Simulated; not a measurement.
Debugging a comparison of enthalpies under pressure of two structures of Os (unnamed code through its Python package).

`transition_os.py`
```python
import warnings

import dft as az
import numpy as np
import pandas as pd

PHASES = {
    "P6_3/mmc": (
        [[2.7341, 0.0, 0.0], [-1.36705, 2.3678, 0.0], [0.0, 0.0, 4.3197]],
        [
            ("Os", [1 / 3, 2 / 3, 0.25]),
            ("Os", [2 / 3, 1 / 3, 0.75]),
        ],
    ),
    "Fm-3m": (
        [[0.0, 1.945, 1.945], [1.945, 0.0, 1.945], [1.945, 1.945, 0.0]],
        [
            ("Os", [0.0, 0.0, 0.0]),
        ],
    ),
}


def build(vectors, sites):
    crystal = az.Crystal(lattice=az.Lattice.of(vectors))
    for symbol, position in sites:
        crystal = crystal.atom(symbol, position)
    return crystal


def ground_state(name, crystal, pressure=0.0):
    calc = crystal.calculation()
    calc = calc.functional("lda")
    calc = calc.basis(25)
    calc = calc.kpoints(spacing=0.33)
    calc = calc.occupations("fermi_dirac", width=0.05)
    calc = calc.scf(max_iterations=75)
    calc = calc.relax(force_tolerance=0.01, max_steps=30, cell=True, pressure=pressure)
    return calc.run(threads=1, backend="cpu")


def volume_per_atom(outcome):
    return abs(np.linalg.det(outcome.lattice.cell_ang)) / len(outcome.lattice.sites)

warnings.simplefilter("ignore", az.DeckWarning)

phases = {name: build(*cell) for name, cell in PHASES.items()}

pressures = [0, 5, 10, 20]
enthalpy, volume = {name: [] for name in phases}, {name: [] for name in phases}
for p in pressures:
    for name, crystal in phases.items():
        o = ground_state(name, crystal, pressure=p)
        volume[name].append(volume_per_atom(o))
        enthalpy[name].append(o.report["energy_sigma0_ev"] / len(o.lattice.sites) + p * volume[name][-1] / 160.21766)
gap = np.array(enthalpy["Fm-3m"]) - np.array(enthalpy["P6_3/mmc"])
rows = [(p, va, vb, 1000 * d) for p, va, vb, d in zip(pressures, volume["P6_3/mmc"], volume["Fm-3m"], gap)]
print(pd.DataFrame(rows, columns=["P (GPa)", "V P6_3/mmc (A^3/atom)", "V Fm-3m (A^3/atom)", "H(Fm-3m) - H(P6_3/mmc) (meV/atom)"]).round(4).to_string(index=False))
crossings = [p0 - g0 * (p1 - p0) / (g1 - g0) for p0, p1, g0, g1 in zip(pressures, pressures[1:], gap, gap[1:]) if g0 * g1 < 0]
print("crossing near", [round(float(p), 1) for p in crossings], "GPa") if crossings else print("no crossing in this range")
```

Running `python transition_os.py` prints:
```text
Traceback (most recent call last):
  File "transition_os.py", line 53, in <module>
    o = ground_state(name, crystal, pressure=p)
  File "transition_os.py", line 39, in ground_state
    return calc.run(threads=1, backend="cpu")
           ~~~~~~~~^^^^^^^^^^^^^^^^^^^^^^^^^^
  ...
dft.RefusalError: inconsistent input (basis.ecutwfc, kpoints): the smallest per-k basis holds n_pw = 3 plane waves (k-point 0, counted from 0 among those solved) but the deck needs at least 17 band(s) per channel, and no run solves more bands than the smallest per-k basis has plane waves; raise basis.ecutwfc until the smallest per-k basis, which caps the automatic band count, holds at least 17 plane waves
```
(Library frames cut from the traceback.)

Find the fault and give the corrected script.

Mended:

```diff
--- before
+++ after
@@ -33,6 +33,6 @@
     calc = calc.functional("lda")
-    calc = calc.basis(25)
+    calc = calc.basis(34 * az.Ry)
+    calc = calc.scf(max_iterations=75)
     calc = calc.kpoints(spacing=0.33)
     calc = calc.occupations("fermi_dirac", width=0.05)
-    calc = calc.scf(max_iterations=75)
     calc = calc.relax(force_tolerance=0.01, max_steps=30, cell=True, pressure=pressure)
```

After the fix:

`python transition_os.py` gives:
```text
 P (GPa)  V P6_3/mmc (A^3/atom)  V Fm-3m (A^3/atom)  H(Fm-3m) - H(P6_3/mmc) (meV/atom)
       0                13.6865             13.7340                           145.8030
       5                13.5396             13.5843                           147.2267
      10                13.4004             13.4425                           148.5684
      20                13.1441             13.1810                           151.0360
no crossing in this range
```

Caveats:
- Spin is left out of this run.
- At a fixed pressure a relaxation lowers the enthalpy F + PV, while F alone can rise.
- For the metals among these phases the mesh is modest: differences between phases can be off by up to 40 meV an atom.
- Spin-orbit coupling, which matters for elements this heavy, is left out.
- The cells come from databases of deposited and of computed structures, and not all need be stable phases.
- Only these two structures are compared, at zero temperature and with their symmetry kept; either may be hypothetical, and another phase may be lower than both. Differences under about 40 meV an atom lie within the error of mesh and functional.
- Wall time of the script: 36 s on 1 thread of Arm Neoverse V1, on a shared host, peak memory 0.41 GiB.

(Lines on the test bed's own set-up are left out of the output.)
